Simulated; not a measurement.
# CO2: a point defect seen from the nuclei (O vacancy)

Wanted: the field gradients around O vacancy in CO2, cell charge +2, before and after the neighbours move. The cell is a supercell built from a computed entry of the Materials Project. Planned: a single point, then a relaxation, then a check of lower_state_search.

Method: DFT, PBE, plane-wave PAW, default files, scalar-relativistic, as far as a step names no other.

**1. The system as given**

It takes space group P1 (No. 1, triclinic). Conventional cell: a = 10.139 Å, b = 10.139 Å, c = 10.183 Å, α = 119.86°, β = 119.86°, γ = 90.00°. C (site symmetry 1) has 2 O at 1.17 Å as nearest neighbours. Only part of the 47 independent sites is listed.

Structure file:

```cif
data_structure
_symmetry_space_group_name_H-M 'P 1'
_symmetry_Int_Tables_number 1
_cell_length_a 10.1832
_cell_length_b 10.1832
_cell_length_c 10.1832
_cell_angle_alpha 120.290
_cell_angle_beta 120.290
_cell_angle_gamma 89.499
_cell_volume 743.39
loop_
_atom_site_label
_atom_site_type_symbol
_atom_site_fract_x
_atom_site_fract_y
_atom_site_fract_z
_atom_site_occupancy
C1 C 0.38060 0.86940 0.50000 1
C2 C 0.88060 0.36940 0.50000 1
C3 C 0.88060 0.86940 0.00000 1
C4 C 0.38060 0.36940 0.00000 1
C5 C 0.61940 0.13060 0.50000 1
C6 C 0.11940 0.63060 0.50000 1
C7 C 0.11940 0.13060 0.00000 1
C8 C 0.61940 0.63060 0.00000 1
C9 C 0.50560 0.50560 0.51121 1
C10 C 0.00560 0.00560 0.51121 1
C11 C 0.00560 0.50560 0.01121 1
C12 C 0.50560 0.00560 0.01121 1
C13 C 0.24440 0.24440 0.48879 1
C14 C 0.74440 0.74440 0.48879 1
C15 C 0.74440 0.24440 0.98879 1
C16 C 0.24440 0.74440 0.98879 1
O1 O 0.92014 0.08383 0.51130 1
O2 O 0.92014 0.58383 0.01130 1
O3 O 0.42014 0.08383 0.01130 1
O4 O 0.82253 0.65884 0.48870 1
O5 O 0.32253 0.15884 0.48870 1
O6 O 0.32253 0.65884 0.98870 1
O7 O 0.82253 0.15884 0.98870 1
O8 O 0.53384 0.54514 0.83631 1
O9 O 0.03384 0.04514 0.83631 1
O10 O 0.03384 0.54514 0.33631 1
O11 O 0.53384 0.04514 0.33631 1
O12 O 0.45883 0.44753 0.16369 1
O13 O 0.95883 0.94753 0.16369 1
O14 O 0.95883 0.44753 0.66369 1
O15 O 0.45883 0.94753 0.66369 1
O16 O 0.16617 0.32986 0.48870 1
O17 O 0.66617 0.82986 0.48870 1
O18 O 0.66617 0.32986 0.98870 1
O19 O 0.16617 0.82986 0.98870 1
O20 O 0.59116 0.42747 0.51130 1
O21 O 0.09116 0.92747 0.51130 1
O22 O 0.09116 0.42747 0.01130 1
O23 O 0.59116 0.92747 0.01130 1
O24 O 0.80247 0.79117 0.83631 1
O25 O 0.30247 0.29117 0.83631 1
O26 O 0.30247 0.79117 0.33631 1
O27 O 0.80247 0.29117 0.33631 1
O28 O 0.20486 0.21616 0.16369 1
O29 O 0.70486 0.71616 0.16369 1
O30 O 0.70486 0.21616 0.66369 1
O31 O 0.20486 0.71616 0.66369 1
```

The vacant site is at (0.420, 0.584, 0.511) in fractional coordinates of the input's cell.

**2. First run, atoms as given**

input.yaml reads:

```yaml
crystal:
  lattice:
    - [-5.069311, 5.069311, 7.232025]
    - [5.069311, -5.069311, 7.232025]
    - [5.069311, 5.069311, -7.232025]
  atoms:
    - { symbol: C, position: [0.380604, 0.869396, 0.5] }
    - { symbol: C, position: [0.880604, 0.369396, 0.5] }
    - { symbol: C, position: [0.880604, 0.869396, 0.0] }
    - { symbol: C, position: [0.380604, 0.369396, 0.0] }
    - { symbol: C, position: [0.619396, 0.130604, 0.5] }
    - { symbol: C, position: [0.119396, 0.630604, 0.5] }
    - { symbol: C, position: [0.119396, 0.130604, 0.0] }
    - { symbol: C, position: [0.619396, 0.630604, 0.0] }
    - { symbol: C, position: [0.505604, 0.505604, 0.511208] }
    - { symbol: C, position: [0.005604, 0.005604, 0.511208] }
    - { symbol: C, position: [0.005604, 0.505604, 0.011208] }
    - { symbol: C, position: [0.505604, 0.005604, 0.011208] }
    - { symbol: C, position: [0.244396, 0.244396, 0.488792] }
    - { symbol: C, position: [0.744396, 0.744396, 0.488792] }
    - { symbol: C, position: [0.744396, 0.244396, 0.988792] }
    - { symbol: C, position: [0.244396, 0.744396, 0.988792] }
    - { symbol: O, position: [0.920139, 0.0838285, 0.5112965] }
    - { symbol: O, position: [0.920139, 0.5838285, 0.0112965] }
    - { symbol: O, position: [0.420139, 0.0838285, 0.0112965] }
    - { symbol: O, position: [0.822532, 0.6588425, 0.4887035] }
    - { symbol: O, position: [0.322532, 0.1588425, 0.4887035] }
    - { symbol: O, position: [0.322532, 0.6588425, 0.9887035] }
    - { symbol: O, position: [0.822532, 0.1588425, 0.9887035] }
    - { symbol: O, position: [0.5338425, 0.545139, 0.8363105] }
    - { symbol: O, position: [0.0338425, 0.045139, 0.8363105] }
    - { symbol: O, position: [0.0338425, 0.545139, 0.3363105] }
    - { symbol: O, position: [0.5338425, 0.045139, 0.3363105] }
    - { symbol: O, position: [0.4588285, 0.447532, 0.1636895] }
    - { symbol: O, position: [0.9588285, 0.947532, 0.1636895] }
    - { symbol: O, position: [0.9588285, 0.447532, 0.6636895] }
    - { symbol: O, position: [0.4588285, 0.947532, 0.6636895] }
    - { symbol: O, position: [0.1661715, 0.329861, 0.4887035] }
    - { symbol: O, position: [0.6661715, 0.829861, 0.4887035] }
    - { symbol: O, position: [0.6661715, 0.329861, 0.9887035] }
    - { symbol: O, position: [0.1661715, 0.829861, 0.9887035] }
    - { symbol: O, position: [0.5911575, 0.427468, 0.5112965] }
    - { symbol: O, position: [0.0911575, 0.927468, 0.5112965] }
    - { symbol: O, position: [0.0911575, 0.427468, 0.0112965] }
    - { symbol: O, position: [0.5911575, 0.927468, 0.0112965] }
    - { symbol: O, position: [0.802468, 0.7911715, 0.8363105] }
    - { symbol: O, position: [0.302468, 0.2911715, 0.8363105] }
    - { symbol: O, position: [0.302468, 0.7911715, 0.3363105] }
    - { symbol: O, position: [0.802468, 0.2911715, 0.3363105] }
    - { symbol: O, position: [0.204861, 0.2161575, 0.1636895] }
    - { symbol: O, position: [0.704861, 0.7161575, 0.1636895] }
    - { symbol: O, position: [0.704861, 0.2161575, 0.6636895] }
    - { symbol: O, position: [0.204861, 0.7161575, 0.6636895] }
total_charge: 2
kpoints:
  mp_grid: { grid: [2, 2, 3] }
scf:
  occupations: { method: fermi_dirac, width: 0.01 }
hamiltonian:
  xc: pbe
  pseudopotentials: { kind: paw }
output:
  forces: true
  stress: true
  populations: true
  efg: { quadrupole_moments_barn: { O: -0.02558 }, contact_densities: true }
```

On the command line:

```sh
$ dft run input.yaml --threads 1 --pin off --max-ram 3072MiB --backend cpu --events-out ev --progress --plain --runs-dir out
```

Output:

```text
Warning: RAYON_NUM_THREADS=1 ignored (pool sized by the plan → 1); use --threads N
Engine: dft, x86_64-unknown-linux-gnu
Pseudopotentials: kind: paw
Pseudopotential: C, paw, valence charge 4, recommended cutoff 420 eV (normal), C.paw
Pseudopotential: O, paw, valence charge 6, recommended cutoff 420 eV (normal), O.paw
Functional definition: PBE
  parameter kappa = 0.804
  parameter beta = 0.06672455060314922
  exchange = pbe_x(kappa = kappa, mu = beta*pi^2/3)
  correlation = pbe_c(beta = beta)
Crystal: 47 atoms, lattice volume = 743.392 Å³
Basis set: ecut = 420 eV, 14453 PW (Γ), exchange–correlation on 144×144×144 points (8 copies of the dense FFT grid, shifted against one another)
Bands: 171, of which v1, the nominal top of the filled ones, is band 124 counted from 1 (123 counted from 0)
Symmetry: 1 space group operations
Space group: P1 (ITA 1), of the structure as read, at distance tolerance 9.1e-5 Å
k-points: 8 of 12 (time reversal used)
Non-local potential: C, projectors of the file, l = 0: 2, l = 1: 2, l = 2: 1
Non-local potential: O, projectors of the file, l = 0: 2, l = 1: 2, l = 2: 1
PAW form: soft (Blöchl's): semilocal exchange-correlation on the pseudo side does not see the compensation charge
PAW one-centre angular grid: C, 110 points (default); XC on 64 Gauss nodes
PAW one-centre angular grid: O, 110 points (default); XC on 64 Gauss nodes
Initial density: superposition of atomic densities (neutral atoms scaled as one to the charged cell's electrons: chi_scale 0, normalization atom), corrected by the library's trained network
Initial wavefunctions: pseudopotential atomic-orbital guess
Functional: x = pbe(κ = 0.804, μ = 0.2195149727645171), c = pbe(β = 0.06672455060314922)
SCF iter   1: F=—  HF=-21584.756821 eV  |F-HF|=—  |Δ(HF+E_count)|=         —  Δρ=3.53e-2  dr2=1.89e1  ethr=1.77e-3  ⟨swp⟩=6.1  Hψ=5814  notcnv=0  defer=36
preconditioner: auto → Resta (q_TF=auto, 2.272 Å⁻¹)  ε∞=2.9  [insulator: Δε(μ)=0.139 eV  Ē_g=15.589 eV  σ=0.010 eV  W_gap=1.00  n_scr=152 (ndim 8)  ℏωp=21.4 eV  f_vac=0.224  D(μ)=0.09/eV (n_scr^D=0)  ε∞_Penn≈2.9]
SCF iter   2: F=—  HF=-21586.973315 eV  |F-HF|=—  |Δ(HF+E_count)|=    2.22e0  Δρ=3.21e-2  dr2=1.16e1  ethr=1.77e-3  ⟨swp⟩=3.0  Hψ=3246  notcnv=0  defer=335
preconditioner: auto → LDOS  [metal: Δε(μ)=0.021 eV  Ē_g=15.450 eV  σ=0.010 eV  W_gap=0.47  n_scr=152 (ndim 8)  ℏωp=21.4 eV  f_vac=0.226  D(μ)=22.25/eV (n_scr^D=168)  β→1.0]
[... 28 lines left out ...]
SCF iter  31: F=—  HF=-21584.226316 eV  |F-HF|=—  |Δ(HF+E_count)|=   1.87e-4  Δρ=2.76e-5  dr2=1.21e-5  ethr=5.36e-9  ⟨swp⟩=2.0  Hψ=1483  notcnv=0  defer=314
SCF iter  32: F=—  HF=-21584.226316 eV  |F-HF|=—  |Δ(HF+E_count)|=   2.59e-7  Δρ=8.81e-6  dr2=1.21e-6  ethr=4.86e-9  ⟨swp⟩=1.0  Hψ=1054  notcnv=0  defer=314
SCF iter  33: F=-21584.226316 eV  HF=-21584.226316 eV  |F-HF|=5.77e-8  |Δ(HF+E_count)|=   3.32e-8  Δρ=2.95e-6  dr2=7.53e-8  ethr=4.03e-11  ⟨swp⟩=11.2  Hψ=7301  notcnv=0
SCF 1 converged in 33 iterations: F = -21584.226316 eV  dr2 = 7.53e-8
SCF converged after 33 iterations
Free energy (F): -21584.226316 eV
Harris-Foulkes:  -21584.226316 eV  (|F-HF|=5.77e-8)
Internal energy: -21584.210179 eV  (E = F + TS)
E sigma→0 (E₀):  -21584.218248 eV
Entropy (-TS):   -0.016136 eV (-0.343 meV/atom)
Fermi energy:    -2.781554 eV
--- Per-component energies (eV) ---
[... 15 lines left out ...]
--- Forces (eV/Å), atoms counted from 1 ---
  atom   1  C     -0.02312489    -0.01351068     0.00999358
  atom   2  C     -0.03404929     0.00320062     0.01562418
  atom   3  C     -0.02838410    -0.05553818     0.00056322
  atom   4  C      0.05633366     0.03213930    -0.00076053
  atom   5  C     -0.03646922    -0.00005579    -0.02560680
  atom   6  C     -0.00694043    -0.01252981    -0.00688983
[... 41 lines left out ...]
  max |Σ_I F_I| component: 7.10e-5 eV/Å
--- Stress (GPa, compression-positive) ---
       -1.284220       0.450601       0.030031
        0.450600      -1.287933      -0.018188
        0.030033      -0.018190       1.451578
  P = ⅓ Tr σ = -0.3735 GPa (-3.735 kbar)
--- PAW observables at the nuclei: V_zz in 10²¹ V/m², potentials from the cell's mean, atoms counted from 1 ---
  atom   1  C  V_zz =    -2.860855   η = 0.0111   by run symmetry: allowed
            electrostatic potential = -403.828482 V   contact ρ = 869.038987 e/Å³
  atom   2  C  V_zz =    -2.861753   η = 0.0086   by run symmetry: allowed
            electrostatic potential = -403.824021 V   contact ρ = 869.038616 e/Å³
  atom   3  C  V_zz =    -2.861246   η = 0.0105   by run symmetry: allowed
            electrostatic potential = -403.826571 V   contact ρ = 869.045625 e/Å³
  atom   4  C  V_zz =    -2.862989   η = 0.0094   by run symmetry: allowed
            electrostatic potential = -403.827373 V   contact ρ = 869.047350 e/Å³
  atom   5  C  V_zz =    -2.861302   η = 0.0107   by run symmetry: allowed
            electrostatic potential = -403.828733 V   contact ρ = 869.038668 e/Å³
  atom   6  C  V_zz =    -2.861692   η = 0.0091   by run symmetry: allowed
            electrostatic potential = -403.821371 V   contact ρ = 869.039178 e/Å³
  atom   7  C  V_zz =    -2.862768   η = 0.0083   by run symmetry: allowed
            electrostatic potential = -403.825450 V   contact ρ = 869.047260 e/Å³
  atom   8  C  V_zz =    -2.860270   η = 0.0126   by run symmetry: allowed
            electrostatic potential = -403.822122 V   contact ρ = 869.045649 e/Å³
  atom   9  C  V_zz =    -8.255750   η = 0.0047   by run symmetry: allowed
            electrostatic potential = -405.738204 V   contact ρ = 875.340530 e/Å³
  atom  10  C  V_zz =    -2.861107   η = 0.0050   by run symmetry: allowed
            electrostatic potential = -403.804123 V   contact ρ = 869.037740 e/Å³
  atom  11  C  V_zz =    -2.861649   η = 0.0047   by run symmetry: allowed
            electrostatic potential = -403.807156 V   contact ρ = 869.038702 e/Å³
  atom  12  C  V_zz =    -2.861508   η = 0.0033   by run symmetry: allowed
            electrostatic potential = -403.804360 V   contact ρ = 869.038693 e/Å³
  atom  13  C  V_zz =    -2.863967   η = 0.0026   by run symmetry: allowed
            electrostatic potential = -403.815244 V   contact ρ = 869.036621 e/Å³
  atom  14  C  V_zz =    -2.863657   η = 0.0020   by run symmetry: allowed
            electrostatic potential = -403.818736 V   contact ρ = 869.036411 e/Å³
  atom  15  C  V_zz =    -2.861444   η = 0.0046   by run symmetry: allowed
            electrostatic potential = -403.821363 V   contact ρ = 869.037539 e/Å³
  atom  16  C  V_zz =    -2.861404   η = 0.0041   by run symmetry: allowed
            electrostatic potential = -403.820012 V   contact ρ = 869.037491 e/Å³
  atom  17  O  V_zz =    +6.566774   η = 0.3888   by run symmetry: allowed   C_q = -4.0617 MHz
            electrostatic potential = -612.941532 V   contact ρ = 2160.006029 e/Å³
  atom  18  O  V_zz =    +6.570411   η = 0.3896   by run symmetry: allowed   C_q = -4.0639 MHz
            electrostatic potential = -612.947058 V   contact ρ = 2160.004800 e/Å³
  atom  19  O  V_zz =    +6.569520   η = 0.3961   by run symmetry: allowed   C_q = -4.0634 MHz
            electrostatic potential = -612.945242 V   contact ρ = 2160.007593 e/Å³
  atom  20  O  V_zz =    +6.566624   η = 0.4194   by run symmetry: allowed   C_q = -4.0616 MHz
            electrostatic potential = -612.958361 V   contact ρ = 2159.994340 e/Å³
  atom  21  O  V_zz =    +6.557678   η = 0.4237   by run symmetry: allowed   C_q = -4.0561 MHz
            electrostatic potential = -612.956631 V   contact ρ = 2160.003757 e/Å³
  atom  22  O  V_zz =    +6.589563   η = 0.3961   by run symmetry: allowed   C_q = -4.0758 MHz
            electrostatic potential = -612.964101 V   contact ρ = 2159.994912 e/Å³
  atom  23  O  V_zz =    +6.589861   η = 0.3917   by run symmetry: allowed   C_q = -4.0760 MHz
            electrostatic potential = -612.965481 V   contact ρ = 2159.994994 e/Å³
  atom  24  O  V_zz =    +6.434788   η = 0.1605   by run symmetry: allowed   C_q = -3.9801 MHz
            electrostatic potential = -612.964628 V   contact ρ = 2160.174242 e/Å³
  atom  25  O  V_zz =    +6.544114   η = 0.2766   by run symmetry: allowed   C_q = -4.0477 MHz
            electrostatic potential = -612.946271 V   contact ρ = 2160.004300 e/Å³
  atom  26  O  V_zz =    +6.647092   η = 0.3271   by run symmetry: allowed   C_q = -4.1114 MHz
            electrostatic potential = -612.970179 V   contact ρ = 2159.969907 e/Å³
  atom  27  O  V_zz =    +6.644965   η = 0.3376   by run symmetry: allowed   C_q = -4.1101 MHz
            electrostatic potential = -612.979391 V   contact ρ = 2159.966762 e/Å³
  atom  28  O  V_zz =    +6.439912   η = 0.3004   by run symmetry: allowed   C_q = -3.9832 MHz
            electrostatic potential = -612.973754 V   contact ρ = 2160.164074 e/Å³
  atom  29  O  V_zz =    +6.544044   η = 0.2829   by run symmetry: allowed   C_q = -4.0476 MHz
            electrostatic potential = -612.947499 V   contact ρ = 2160.002208 e/Å³
  atom  30  O  V_zz =    +6.628048   η = 0.3474   by run symmetry: allowed   C_q = -4.0996 MHz
            electrostatic potential = -612.967934 V   contact ρ = 2159.970419 e/Å³
  atom  31  O  V_zz =    +6.637814   η = 0.3310   by run symmetry: allowed   C_q = -4.1056 MHz
            electrostatic potential = -612.969983 V   contact ρ = 2159.962733 e/Å³
  atom  32  O  V_zz =    +6.547933   η = 0.4189   by run symmetry: allowed   C_q = -4.0500 MHz
            electrostatic potential = -612.955344 V   contact ρ = 2160.008969 e/Å³
  atom  33  O  V_zz =    +6.553699   η = 0.4205   by run symmetry: allowed   C_q = -4.0536 MHz
            electrostatic potential = -612.961919 V   contact ρ = 2160.010018 e/Å³
  atom  34  O  V_zz =    +6.592632   η = 0.3923   by run symmetry: allowed   C_q = -4.0777 MHz
            electrostatic potential = -612.963950 V   contact ρ = 2159.989628 e/Å³
  atom  35  O  V_zz =    +6.591892   η = 0.3965   by run symmetry: allowed   C_q = -4.0772 MHz
            electrostatic potential = -612.962443 V   contact ρ = 2159.990351 e/Å³
  atom  36  O  V_zz =    -3.823428   η = 0.1956   by run symmetry: allowed   C_q = +2.3649 MHz
            electrostatic potential = -612.661757 V   contact ρ = 2161.450415 e/Å³
  atom  37  O  V_zz =    +6.590629   η = 0.3689   by run symmetry: allowed   C_q = -4.0764 MHz
            electrostatic potential = -612.949785 V   contact ρ = 2159.997227 e/Å³
  atom  38  O  V_zz =    +6.571135   η = 0.3875   by run symmetry: allowed   C_q = -4.0644 MHz
            electrostatic potential = -612.949185 V   contact ρ = 2160.009206 e/Å³
  atom  39  O  V_zz =    +6.562545   η = 0.3996   by run symmetry: allowed   C_q = -4.0591 MHz
            electrostatic potential = -612.944374 V   contact ρ = 2160.012627 e/Å³
  atom  40  O  V_zz =    +6.435195   η = 0.2721   by run symmetry: allowed   C_q = -3.9803 MHz
            electrostatic potential = -612.972298 V   contact ρ = 2160.172395 e/Å³
  atom  41  O  V_zz =    +6.544953   η = 0.2982   by run symmetry: allowed   C_q = -4.0482 MHz
            electrostatic potential = -612.947895 V   contact ρ = 2160.002286 e/Å³
  atom  42  O  V_zz =    +6.657902   η = 0.3258   by run symmetry: allowed   C_q = -4.1181 MHz
            electrostatic potential = -612.978871 V   contact ρ = 2159.964922 e/Å³
  atom  43  O  V_zz =    +6.638099   η = 0.3380   by run symmetry: allowed   C_q = -4.1058 MHz
            electrostatic potential = -612.973864 V   contact ρ = 2159.969390 e/Å³
  atom  44  O  V_zz =    +6.443571   η = 0.2711   by run symmetry: allowed   C_q = -3.9855 MHz
            electrostatic potential = -612.970050 V   contact ρ = 2160.163232 e/Å³
  atom  45  O  V_zz =    +6.539167   η = 0.1860   by run symmetry: allowed   C_q = -4.0446 MHz
            electrostatic potential = -612.943379 V   contact ρ = 2160.006880 e/Å³
  atom  46  O  V_zz =    +6.630972   η = 0.3472   by run symmetry: allowed   C_q = -4.1014 MHz
            electrostatic potential = -612.972045 V   contact ρ = 2159.968314 e/Å³
  atom  47  O  V_zz =    +6.637327   η = 0.3305   by run symmetry: allowed   C_q = -4.1053 MHz
            electrostatic potential = -612.964975 V   contact ρ = 2159.965860 e/Å³
--- Band table (eV; the first three rows and the last of 8) ---
[... 4 lines left out ...]
--- Löwdin populations: 47 sites ---
  site symbol       q [e]
[... 47 lines left out ...]
  spilling = 0.014419 (of n_electrons = 248.000000)
```

Run time: 3.2 min. Hardware: 1 thread of Intel Xeon Platinum 8488C (Sapphire Rapids), shared host; peak memory 1.5 GiB.

State: no gap over 0.1 eV on the mesh, largest force 4.048 eV/Å, pressure -0.4 GPa.

Like atoms gathered into sites: 12 of 46, those nearest the defect, the farthest of each element and the two largest gradients.

```
site  atoms  distance from the defect (Å)  V_zz (10²¹ V/m²)     η    C_Q (MHz)
  C9      9                          1.17             -8.26  0.00            –
 O36     36                          2.35             -3.82  0.20   2.36 (¹⁷O)
  C1      1                          2.98             -2.86  0.01            –
  C6      6                          3.05             -2.86  0.01            –
 O24     24                          3.15              6.43  0.16  -3.98 (¹⁷O)
 O31     31                          3.15              6.64  0.33  -4.11 (¹⁷O)
 O44     44                          3.21              6.44  0.27  -3.99 (¹⁷O)
 O47     47                          3.21              6.64  0.33  -4.11 (¹⁷O)
 O40     40                          3.27              6.44  0.27  -3.98 (¹⁷O)
 O42     42                          3.27              6.66  0.33  -4.12 (¹⁷O)
 C10     10                          6.00             -2.86  0.01            –
 O17     17                          7.17              6.57  0.39  -4.06 (¹⁷O)
```

C_Q = eQV_zz/h, which is 24.18 MHz for Q = 1 b and V_zz = 10²¹ V/m²; η = (V_xx − V_yy)/V_zz. Q values from Pyykkö, Mol. Phys. 116, 1328 (2018). A dash under C_Q marks elements without a common quadrupolar isotope.

Direction of the V_zz axis (Cartesian unit vector):

```
site  atom      x      y      z
  C1     1   0.71   0.71  -0.04
  C2     2   0.71   0.71  -0.04
  C3     3   0.71   0.71  -0.05
  C4     4   0.71   0.71  -0.04
  C5     5   0.71   0.71   0.04
  C6     6   0.71   0.71   0.04
  C7     7   0.71   0.71   0.04
  C8     8   0.71   0.71   0.05
  C9     9  -0.71   0.71   0.04
 C10    10   0.71  -0.71  -0.04
```

[end of part 1 of 3]
